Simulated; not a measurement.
# BN: Hf on a B site, part 2 of 4

What does Hf on a B site do to the electrons of BN? The defect is relaxed in a supercell and its densities are compared with the perfect crystal's.

DFT PBE, scalar-relativistic, plane waves, PAW. The steps go on from the part before.

## Step 4: The neutral defect

The input, input.yaml:

```yaml
crystal:
  lattice:
    - [0.0, 5.439003, 5.439003]
    - [5.439003, 0.0, 5.439003]
    - [5.439003, 5.439003, 0.0]
  atoms:
    - { symbol: Hf, position: [0.0007197914, 0.0006324092, -0.0005891073], spin: -0.06 }
    - { symbol: B, position: [-0.0009806366, -0.0010940882, 0.3414751106] }
    - { symbol: B, position: [-0.0009710161, -0.0010865428, 0.6607241096] }
    - { symbol: B, position: [-0.0009928028, 0.3426854093, -0.0023146161] }
    - { symbol: B, position: [0.0005107687, 0.3340044861, 0.3327936151] }
    - { symbol: B, position: [-0.0009812304, 0.3426838227, 0.6607047351] }
    - { symbol: B, position: [-0.0009815137, 0.6619418607, -0.0022974508] }
    - { symbol: B, position: [-0.0009598638, 0.6618920163, 0.3414772314] }
    - { symbol: B, position: [0.001468078, 0.6670164603, 0.6658250495] }
    - { symbol: B, position: [0.3427841858, -0.0010651299, -0.0022936346] }
    - { symbol: B, position: [0.3341125928, 0.0004041538, 0.3328025347] }
    - { symbol: B, position: [0.3427725467, -0.0010904056, 0.66071576] }
    - { symbol: B, position: [0.3341013141, 0.3340191264, -0.0008045663] }
    - { symbol: B, position: [0.3341129867, 0.3339956376, 0.3327916813] }
    - { symbol: B, position: [0.3345047331, 0.3343981035, 0.6655995119] }
    - { symbol: B, position: [0.3427755401, 0.6619196146, -0.002306732] }
    - { symbol: B, position: [0.334506424, 0.6668087485, 0.3331925664] }
    - { symbol: B, position: [0.3345195599, 0.6668013419, 0.6656026347] }
    - { symbol: B, position: [0.6620043971, -0.0010799852, -0.0022829226] }
    - { symbol: B, position: [0.6620386335, -0.0010984808, 0.3414593251] }
    - { symbol: B, position: [0.6671274184, 0.0013671014, 0.6658080317] }
    - { symbol: B, position: [0.6620027087, 0.3426628557, -0.0022868621] }
    - { symbol: B, position: [0.6669316741, 0.3344039406, 0.333179052] }
    - { symbol: B, position: [0.666924763, 0.3344147787, 0.6655995619] }
    - { symbol: B, position: [0.6671162495, 0.6670301922, 0.0001462015] }
    - { symbol: B, position: [0.6669257561, 0.6667987016, 0.3332056741] }
    - { symbol: B, position: [0.6671317674, 0.6670275235, 0.6658188873] }
    - { symbol: "N", position: [0.2507156079, 0.2505854089, 0.2493920535] }
    - { symbol: "N", position: [0.2508857678, 0.2507673543, 0.5831693414] }
    - { symbol: "N", position: [0.2508742472, 0.2507797351, 0.9152741225] }
    - { symbol: "N", position: [0.2508803209, 0.5843647975, 0.2495696326] }
    - { symbol: "N", position: [0.2506861762, 0.5839428356, 0.5827398789] }
    - { symbol: "N", position: [0.2508834549, 0.5843605604, 0.9152863193] }
    - { symbol: "N", position: [0.250875202, 0.9164958367, 0.249570913] }
    - { symbol: "N", position: [0.250885968, 0.9164902367, 0.5831688395] }
    - { symbol: "N", position: [0.3021234165, 0.9001284107, 0.8989260627], spin: 0.2 }
    - { symbol: "N", position: [0.5844931784, 0.2507671821, 0.249568696] }
    - { symbol: "N", position: [0.5840563674, 0.2505920037, 0.5827358976] }
    - { symbol: "N", position: [0.584468972, 0.2507825003, 0.9152903828] }
    - { symbol: "N", position: [0.5840565336, 0.5839552125, 0.2493677711] }
    - { symbol: "N", position: [0.584067575, 0.5839500303, 0.5827442207] }
    - { symbol: "N", position: [0.5835378931, 0.5834284323, 0.9165805622] }
    - { symbol: "N", position: [0.5844799858, 0.9164839046, 0.2495853365] }
    - { symbol: "N", position: [0.5835521655, 0.9177784292, 0.5822248847] }
    - { symbol: "N", position: [0.5835479205, 0.917772669, 0.9165600249] }
    - { symbol: "N", position: [0.9165987227, 0.2507778853, 0.2495585281] }
    - { symbol: "N", position: [0.9166095438, 0.2507798573, 0.5831601909] }
    - { symbol: "N", position: [0.9002217156, 0.302033986, 0.8989092529], spin: 0.2 }
    - { symbol: "N", position: [0.9166082624, 0.5843565518, 0.2495691247] }
    - { symbol: "N", position: [0.9178895962, 0.5834374922, 0.5822271641] }
    - { symbol: "N", position: [0.9178797325, 0.5834486133, 0.9165599943] }
    - { symbol: "N", position: [0.9002470222, 0.9001148565, 0.3008169089], spin: 0.2 }
    - { symbol: "N", position: [0.9178801632, 0.9177752973, 0.5822387107] }
    - { symbol: "N", position: [0.9002405647, 0.900151991, 0.8989493535], spin: 0.2 }
magnetization:
  spin_polarized: true
basis:
  ecutwfc: 420
  fft_grid_basis: typed
kpoints:
  mp_grid: { grid: [2, 2, 2] }
hamiltonian:
  xc: pbe
  pseudopotentials: { kind: paw }
scf:
  occupations: { method: gaussian, width: 0.05 }
output:
  forces: true
  stress: false
  eigenvalues: true
  bader: true
  write_density: true
  volumetric_format: npy
  populations: true
```

Launch:

```
$ dft run input.yaml --threads 4 --pin off --max-ram 10240MiB --backend cpu --events-out ev --progress --plain --runs-dir out
```

Log:

```text
Warning: RAYON_NUM_THREADS=4 ignored (pool sized by the plan → 4); use --threads N
[... 10 set-up lines as earlier in the session ...]
Crystal: 54 atoms, lattice volume = 321.801 Å³
Basis set: ecut = 420 eV, 6231 PW (Γ), exchange–correlation on 108×108×108 points (8 copies of the dense FFT grid, shifted against one another)
Bands: 174, of which v1, the nominal top of the filled ones, is band 120 counted from 1 (119 counted from 0)
[... 2 set-up lines as earlier in the session ...]
Magnetic group: BNS 1.1 (UNI 1), of the structure as read, at distance tolerance 6.9e-5 Å
k-points: 8
[... 7 set-up lines as earlier in the session ...]
Initial density: superposition of atomic densities (chi_scale 0.1, normalization cell, long waves kept (reshape's long-wave potential 0.31 eV rms))
Starting moments: Σ|m| = 0.86 μB on 5 of 54 sites
[... 2 set-up lines as earlier in the session ...]
SCF iter   1: F=—  HF=-30187.392987 eV  |F-HF|=—  |Δ(HF+E_count)|=         —  Δρ=7.78e-2 (↑7.78e-2 ↓7.57e-2)  dr2=1.11e2  dr2_m=1.12e-1  M=0.500 μB ∫|m|=0.511 μB  β_m=0.30  ethr=3.10e-3  ⟨swp⟩=5.4  Hψ=11475  notcnv=0  defer=537
Mixer restart at iter 1: flushing history
preconditioner: auto → Resta (q_TF=auto, 2.596 Å⁻¹)  ε∞=4.0  [insulator: Δε(μ)=0.080 eV  Ē_g=18.286 eV  σ=0.050 eV  W_gap=0.74  n_scr=112 (ndim 8)  ℏωp=31.5 eV  f_vac=0.000  D(μ)=8.72/eV (n_scr^D=58)  ε∞_Penn≈4.0]
spin=Collinear: Resta preconditioning applied to the charge; magnetization (m = ρ↑ − ρ↓) channel mixes plain (no charge-response kernel on spin).
SCF iter   2: F=—  HF=-30184.231000 eV  |F-HF|=—  |Δ(HF+E_count)|=    3.16e0  Δρ=4.95e-2 (↑4.95e-2 ↓4.95e-2)  dr2=4.36e1  dr2_m=5.55e-2  M=0.500 μB ∫|m|=0.508 μB  β_m=0.52  ethr=3.10e-3  ⟨swp⟩=3.0  Hψ=5371  notcnv=0  defer=746
SCF iter   3: F=—  HF=-30194.637557 eV  |F-HF|=—  |Δ(HF+E_count)|=    1.04e1  Δρ=1.52e-2 (↑1.48e-2 ↓1.52e-2)  dr2=2.16e0  dr2_m=1.00e-2  M=0.250 μB ∫|m|=0.269 μB  β_m=0.53  ethr=3.10e-3  ⟨swp⟩=3.9  Hψ=5154  notcnv=0  defer=743
SCF iter   4: F=—  HF=-30195.626576 eV  |F-HF|=—  |Δ(HF+E_count)|=   9.89e-1  Δρ=8.07e-3 (↑8.07e-3 ↓7.75e-3)  dr2=7.88e-1  dr2_m=2.91e-3  M=0.250 μB ∫|m|=0.272 μB  β_m=0.66  ethr=9.02e-4  ⟨swp⟩=2.6  Hψ=5254  notcnv=0  defer=764
SCF iter   5: F=—  HF=-30195.913603 eV  |F-HF|=—  |Δ(HF+E_count)|=   2.87e-1  Δρ=3.21e-3 (↑3.19e-3 ↓3.21e-3)  dr2=1.09e-1  dr2_m=5.51e-5  M=0.249 μB ∫|m|=0.273 μB  β_m=0.64  ethr=3.30e-4  ⟨swp⟩=2.9  Hψ=4731  notcnv=0  defer=764
SCF iter   6: F=—  HF=-30195.894611 eV  |F-HF|=—  |Δ(HF+E_count)|=   1.90e-2  Δρ=6.65e-4 (↑6.53e-4 ↓6.65e-4)  dr2=4.12e-3  dr2_m=3.15e-5  M=0.248 μB ∫|m|=0.274 μB  β_m=0.81  ethr=4.55e-5  ⟨swp⟩=2.0  Hψ=5020  notcnv=0  defer=764
SCF iter   7: F=—  HF=-30195.904073 eV  |F-HF|=—  |Δ(HF+E_count)|=   9.46e-3  Δρ=2.20e-4 (↑2.20e-4 ↓1.90e-4)  dr2=5.96e-4  dr2_m=3.86e-6  M=0.249 μB ∫|m|=0.275 μB  β_m=0.90  ethr=1.72e-6  ⟨swp⟩=2.0  Hψ=4777  notcnv=0  defer=764
SCF iter   8: F=—  HF=-30195.904602 eV  |F-HF|=—  |Δ(HF+E_count)|=   5.29e-4  Δρ=7.63e-5 (↑7.63e-5 ↓7.39e-5)  dr2=6.01e-5  dr2_m=1.40e-7  M=0.249 μB ∫|m|=0.275 μB  β_m=0.85  ethr=2.49e-7  ⟨swp⟩=2.0  Hψ=4698  notcnv=0  defer=764
SCF iter   9: F=—  HF=-30195.904444 eV  |F-HF|=—  |Δ(HF+E_count)|=   1.59e-4  Δρ=2.50e-5 (↑2.50e-5 ↓2.46e-5)  dr2=5.52e-6  dr2_m=1.50e-8  M=0.249 μB ∫|m|=0.275 μB  β_m=0.86  ethr=2.51e-8  ⟨swp⟩=2.0  Hψ=4446  notcnv=0  defer=764
SCF iter  10: F=—  HF=-30195.904445 eV  |F-HF|=—  |Δ(HF+E_count)|=   1.82e-6  Δρ=6.60e-6 (↑6.60e-6 ↓6.49e-6)  dr2=3.55e-7  dr2_m=8.02e-10  M=0.249 μB ∫|m|=0.275 μB  β_m=0.84  ethr=2.31e-9  ⟨swp⟩=2.0  Hψ=4696  notcnv=0  defer=764
SCF iter  11: F=—  HF=-30195.904445 eV  |F-HF|=—  |Δ(HF+E_count)|=   4.03e-8  Δρ=1.59e-6 (↑1.51e-6 ↓1.59e-6)  dr2=1.81e-8  dr2_m=3.86e-11  M=0.249 μB ∫|m|=0.275 μB  β_m=0.88  ethr=1.49e-10  ⟨swp⟩=2.0  Hψ=4697  notcnv=0  defer=764
SCF iter  12: F=-30195.904445 eV  HF=-30195.904445 eV  |F-HF|=4.26e-10  |Δ(HF+E_count)|=   2.51e-8  Δρ=4.82e-7 (↑4.82e-7 ↓4.60e-7)  dr2=1.94e-9  dr2_m=2.33e-12  M=0.249 μB ∫|m|=0.275 μB  ethr=7.58e-12  ⟨swp⟩=14.2  Hψ=18282  notcnv=0
SCF 1 converged in 12 iterations: F = -30195.904445 eV  dr2 = 1.94e-9
SCF converged after 12 iterations
Magnetization: 0.2489 μB (119.6244 up, 119.3756 down)
Absolute magnetization: 0.2783 μB (∫|ρ↑−ρ↓|, with the PAW one-centre terms)
Spin contamination: 0.0002 ħ² per cell (⟨S²⟩ above its minimum at these occupations)
Per-site moments (μB) at R_I (Å): [(0.05855648472627893, 0.780832984930215), (0.0009540050904462634, 0.6237585522385953), (0.0009549962585440785, 0.623781538077286), (0.0009530412433893842, 0.6237571717900454), (0.00024131293377404513, 0.6481989545447494), (0.0009541568473296821, 0.6237331026162684), (0.0009543070132968537, 0.6237870240864564), (0.0009544523488614659, 0.6237238924880383), (7.507786625476905e-5, 0.6456426301042844), (0.0009556005072082975, 0.6237597338259794), (0.00024175815178373997, 0.6481378561641085), (0.0009531357549033267, 0.623800227695439), (0.0002415777930513521, 0.6481776656167167), (0.000240318442005083, 0.6482051600607882), (7.389877011586575e-5, 0.6464911999457118), (0.0009533923675037793, 0.623755372233782), (7.402168583321538e-5, 0.6464978910297502), (7.412120227178936e-5, 0.6464998457847914), (0.0009567666879067284, 0.6237522762442549), (0.0009524321489957263, 0.6237638008116289), (7.530273046713995e-5, 0.6456602562627365), (0.0009530079185214778, 0.6237643117623441), (7.370242432334373e-5, 0.6465080726579546), (7.42371937681574e-5, 0.6464666938872753), (7.515909040566785e-5, 0.6456516235026801), (7.425469966994124e-5, 0.6464752899039589), (7.437653601487239e-5, 0.6456381058626071), (-8.205716097502544e-5, 0.6481378561641085), (0.0001551622073118079, 0.6468426700533707), (0.0001555100616810616, 0.6468290306358747), (0.00015474318516374563, 0.6468765279497918), (-8.841663744922703e-5, 0.6456426301042844), (0.00015581846975551924, 0.6468524285550435), (0.000155491539229721, 0.64686131574882), (0.00015581342476215588, 0.6468660056054238), (-0.001601079749866715, 0.6262400173411637), (0.00015529925395245937, 0.6468574437610598), (-8.846528576290519e-5, 0.6456602562627365), (0.00015535804768088094, 0.646870801183628), (-8.843513492921005e-5, 0.6456516235026801), (-8.828841888079224e-5, 0.6456381058626071), (0.0003780089996819128, 0.623755372233782), (0.00015549415690119668, 0.6468563194750285), (0.00037955261667782026, 0.6237638008116289), (0.00037780826515282156, 0.6237522762442549), (0.0001559303591411603, 0.6468094657018338), (0.00015516450833086534, 0.6468552842603663), (-0.0016010388478021583, 0.6262294993790755), (0.00015524673748293908, 0.6468493602344356), (0.00037602126714537004, 0.6237238924880383), (0.00038088845038673893, 0.6237571717900454), (-0.001601138413640294, 0.6262434489308252), (0.0003799776980306575, 0.6237585522385953), (-0.0015996833212954943, 0.6262310725089253)]
Free energy (F): -30195.904445 eV
Harris-Foulkes:  -30195.904445 eV  (|F-HF|=4.26e-10)
Internal energy: -30195.904322 eV  (E = F + TS)
E sigma→0 (E₀):  -30195.904384 eV
Entropy (-TS):   -0.000124 eV (-0.002 meV/atom)
Fermi energy:    17.047807 eV
--- Per-component energies (eV) ---
  E_band       = 823.916874
  E_kinetic    = 5441.630303
  E_local      = -11946.830654  (includes V_loc(G=0)·N_el)
  E_nonlocal   = 283.203224
  E_hartree    = 4816.384532
  E_xc         = -2806.038308
  E_vxc        = -3386.150733  (∫ρ·V_xc dr)
  E_paw        = -12433.709272  (= ΣΔE_a)
  E_vpaw       = 799.291572  (= ΣTr[D̂ρ^β])
  E_aug_tail   = 0.002802  (compensation charges beyond the density's cutoff)
  E_ewald      = -13550.546949
  E_smearing   = -0.000124  (= −TS)
  E_closure    = -0.000000  (closes the sum)
  Σ components = -30195.904445   (vs F -30195.904445, Δ=0.00e0)
--- Forces (eV/Å), atoms counted from 1 ---
  atom   1  Hf    -0.00019947    -0.00010646    -0.00132654
  atom   2  B     -0.00006311    -0.00089725    -0.00252163
  atom   3  B      0.00056452    -0.00124406    -0.00372847
  atom   4  B      0.00149821    -0.00070654     0.00017931
  atom   5  B     -0.00062634    -0.00049393    -0.00116361
  atom   6  B      0.00144044     0.00082447    -0.00122394
  atom   7  B     -0.00110271    -0.00198256    -0.00254347
  atom   8  B      0.00347189    -0.00464092     0.00118325
  atom   9  B     -0.00086953    -0.00128721     0.00188446
  atom  10  B     -0.00655217    -0.00204602    -0.00476668
  atom  11  B     -0.00202237     0.00094899    -0.00233689
  atom  12  B     -0.00058226     0.00428484     0.00180553
  atom  13  B     -0.00345767    -0.00068922    -0.00143652
  atom  14  B      0.00124131     0.00236193     0.00100620
  atom  15  B     -0.00070575     0.00031576     0.00062931
  atom  16  B      0.00206597     0.00178486     0.00247345
  atom  17  B     -0.00052449    -0.00088367     0.00002563
  atom  18  B      0.00107963    -0.00151028    -0.00062691
  atom  19  B     -0.00419148     0.00370842     0.00309319
  atom  20  B      0.00173700     0.00336447    -0.00017699
  atom  21  B      0.00081733    -0.00009642     0.00138317
  atom  22  B      0.00045054     0.00204762     0.00638273
  atom  23  B      0.00078871    -0.00059532    -0.00201221
  atom  24  B     -0.00174868     0.00090850    -0.00249093
  atom  25  B      0.00045803     0.00297863    -0.00039434
  atom  26  B     -0.00079820    -0.00212275     0.00177466
  atom  27  B     -0.00110747    -0.00033224    -0.00058831
  atom  28  N      0.00342169    -0.00008277     0.00237943
  atom  29  N     -0.00019538    -0.00170798     0.00119936
  atom  30  N      0.00157674     0.00171142     0.00148864
  atom  31  N     -0.00098664     0.00169297     0.00125913
  atom  32  N      0.00045619     0.00040319     0.00125568
  atom  33  N      0.00148792    -0.00093667     0.00247705
  atom  34  N     -0.00067930     0.00196762     0.00120340
  atom  35  N     -0.00076053     0.00039479    -0.00045170
  atom  36  N      0.00053354     0.00082721     0.00132186
  atom  37  N      0.00068317    -0.00204419    -0.00141251
  atom  38  N     -0.00112293     0.00034346    -0.00065106
  atom  39  N     -0.00100214    -0.00124927    -0.00092532
  atom  40  N     -0.00039341     0.00004057    -0.00116782
  atom  41  N      0.00005810    -0.00106331    -0.00140236
  atom  42  N     -0.00044535    -0.00247902     0.00066421
  atom  43  N     -0.00113812    -0.00232550     0.00002692
  atom  44  N      0.00106543    -0.00106865    -0.00228931
  atom  45  N      0.00291745    -0.00070715     0.00012164
  atom  46  N      0.00007235     0.00090413     0.00006035
  atom  47  N      0.00029053    -0.00100088    -0.00085849
  atom  48  N      0.00069339     0.00108203    -0.00004264
  atom  49  N      0.00210938     0.00038909     0.00109234
  atom  50  N      0.00072680     0.00049026    -0.00097554
  atom  51  N      0.00070869     0.00045411    -0.00086955
  atom  52  N     -0.00064268     0.00051242     0.00067189
  atom  53  N     -0.00001574     0.00039721     0.00099265
  atom  54  N     -0.00048067    -0.00083804     0.00034825
  max |Σ_I F_I| component: 6.90e-7 eV/Å
--- Band table (eV; the first three rows and the last of 16) ---
[... 4 lines left out ...]
--- Löwdin populations: 54 sites ---
  site symbol       q [e]    m [muB]
     0     Hf     24.9650     0.2075
     1      B      2.7254     0.0027
     2      B      2.7254     0.0027
     3      B      2.7254     0.0027
     4      B      2.6924     0.0005
     5      B      2.7254     0.0027
     6      B      2.7254     0.0027
     7      B      2.7254     0.0027
     8      B      2.6833     0.0009
     9      B      2.7254     0.0027
    10      B      2.6924     0.0005
    11      B      2.7254     0.0027
    12      B      2.6924     0.0005
    13      B      2.6924     0.0005
    14      B      2.6963     0.0001
    15      B      2.7254     0.0027
    16      B      2.6962     0.0001
    17      B      2.6962     0.0001
    18      B      2.7253     0.0027
    19      B      2.7254     0.0027
    20      B      2.6833     0.0009
    21      B      2.7254     0.0027
    22      B      2.6963     0.0001
    23      B      2.6962     0.0001
    24      B      2.6832     0.0009
    25      B      2.6962     0.0001
    26      B      2.6832     0.0009
    27      N      5.2876    -0.0001
    28      N      5.2893     0.0002
    29      N      5.2893     0.0002
    30      N      5.2893     0.0002
    31      N      5.2817    -0.0001
    32      N      5.2892     0.0002
    33      N      5.2893     0.0002
    34      N      5.2892     0.0002
    35      N      5.3302    -0.0027
    36      N      5.2893     0.0002
    37      N      5.2817    -0.0001
    38      N      5.2892     0.0002
    39      N      5.2817    -0.0001
    40      N      5.2816    -0.0001
    41      N      5.2661     0.0008
    42      N      5.2893     0.0002
    43      N      5.2661     0.0008
    44      N      5.2661     0.0008
    45      N      5.2893     0.0002
    46      N      5.2893     0.0002
    47      N      5.3302    -0.0027
    48      N      5.2893     0.0002
    49      N      5.2661     0.0008
    50      N      5.2661     0.0008
    51      N      5.3302    -0.0027
    52      N      5.2661     0.0008
    53      N      5.3302    -0.0027
  spilling = 0.003546 (of n_electrons = 239.000000)
--- Bader charges: 54 sites ---
  site symbol  charge [e]  shift [e]    m [muB]
     0     Hf      2.0456     0.0168     0.1506
     1      B      2.1611     0.0003     0.0010
     2      B      2.1612     0.0003     0.0010
     3      B      2.1611     0.0003     0.0010
     4      B      2.1505     0.0002     0.0002
     5      B      2.1613     0.0003     0.0010
     6      B      2.1612     0.0003     0.0010
     7      B      2.1612     0.0003     0.0010
     8      B      2.1520     0.0002     0.0002
     9      B      2.1611     0.0003     0.0010
    10      B      2.1505     0.0002     0.0002
    11      B      2.1612     0.0003     0.0010
    12      B      2.1505     0.0002     0.0002
    13      B      2.1504     0.0002     0.0002
    14      B      2.1592     0.0002     0.0001
    15      B      2.1612     0.0003     0.0010
    16      B      2.1592     0.0002     0.0001
    17      B      2.1592     0.0002     0.0001
    18      B      2.1612     0.0003     0.0010
    19      B      2.1612     0.0003     0.0010
    20      B      2.1520     0.0002     0.0002
    21      B      2.1612     0.0003     0.0010
    22      B      2.1592     0.0002     0.0001
    23      B      2.1592     0.0002     0.0001
    24      B      2.1520     0.0002     0.0002
    25      B      2.1592     0.0002     0.0001
    26      B      2.1520     0.0002     0.0002
    27      N     -2.1691     0.0002     0.0003
    28      N     -2.1604     0.0002     0.0017
    29      N     -2.1604     0.0002     0.0017
    30      N     -2.1604     0.0002     0.0017
    31      N     -2.1723     0.0003     0.0004
    32      N     -2.1605     0.0002     0.0017
    33      N     -2.1604     0.0002     0.0017
    34      N     -2.1604     0.0002     0.0017
    35      N     -2.0770     0.0038     0.0124
    36      N     -2.1604     0.0002     0.0017
    37      N     -2.1722     0.0003     0.0004
    38      N     -2.1605     0.0002     0.0017
    39      N     -2.1723     0.0003     0.0004
    40      N     -2.1724     0.0003     0.0004
    41      N     -2.1756     0.0004     0.0021
    42      N     -2.1604     0.0002     0.0017
    43      N     -2.1755     0.0004     0.0021
    44      N     -2.1757     0.0004     0.0021
    45      N     -2.1604     0.0002     0.0017
    46      N     -2.1604     0.0002     0.0017
    47      N     -2.0770     0.0038     0.0124
    48      N     -2.1604     0.0002     0.0017
    49      N     -2.1756     0.0004     0.0021
    50      N     -2.1756     0.0004     0.0021
    51      N     -2.0770     0.0038     0.0124
    52      N     -2.1756     0.0004     0.0021
    53      N     -2.0770     0.0038     0.0124
  estimated error of the sums over rays = 4.4e-4 e
```

It took 5.3 min on 4 threads of Arm Neoverse N1, shared host; peak memory 1.9 GiB.

Density of the defect cell less that of the perfect one in a lattice plane of the grid's cell (edges 7.69 and 7.69 Å, at 0.000 of the third edge), which holds Hf and B.

Values in e/Å³, 12 rows by 12 columns:
```
 5.40  5.60 -0.65 -0.36  0.16  0.04  0.08  0.10  0.05  0.15 -0.36 -0.66
-0.16  0.19 -0.16 -0.36  0.32  0.07  0.00  0.03  0.02  0.06  0.30 -0.35
-0.10  0.01  0.00 -0.11  0.16  0.07  0.00 -0.01  0.01  0.00  0.06  0.15
 0.02 -0.04 -0.01 -0.04  0.02  0.04  0.01  0.00  0.00  0.00  0.01  0.04
 0.09  0.01 -0.03 -0.01  0.02  0.08  0.08  0.03  0.01  0.00  0.01  0.10
 0.06  0.02  0.00  0.00  0.01  0.02  0.04  0.10  0.02  0.00  0.00  0.10
 0.09  0.02  0.00 -0.01  0.00  0.01  0.02  0.08  0.05  0.06  0.06  0.04
 0.02  0.02  0.00 -0.01  0.00  0.00  0.00  0.01  0.02  0.15  0.31  0.15
-0.10 -0.04 -0.03  0.00  0.00 -0.01 -0.02 -0.01 -0.03 -0.10 -0.36 -0.35
-0.16  0.01 -0.01 -0.02  0.01  0.01  0.00 -0.02  0.00  0.01 -0.16 -0.66
 5.45  0.20  0.00 -0.04  0.02  0.02  0.02  0.01 -0.03  0.01  0.18  5.27
35.47  5.62 -0.16 -0.11  0.02  0.08  0.04  0.08  0.02 -0.10 -0.16  5.24
```
Columns run along the first of these edges and rows up along the second, over one cell in 12 and 12 even steps from the bottom left corner. Atoms in the plane (fractional): Hf at (0.00, 1.00), B at (1.00, 0.34), B at (1.00, 0.66), B at (0.34, 1.00), B at (0.33, 0.33), B at (0.34, 0.66), B at (0.66, 1.00), B at (0.66, 0.34), B at (0.67, 0.67).

(Continued in part 3 of 4.)
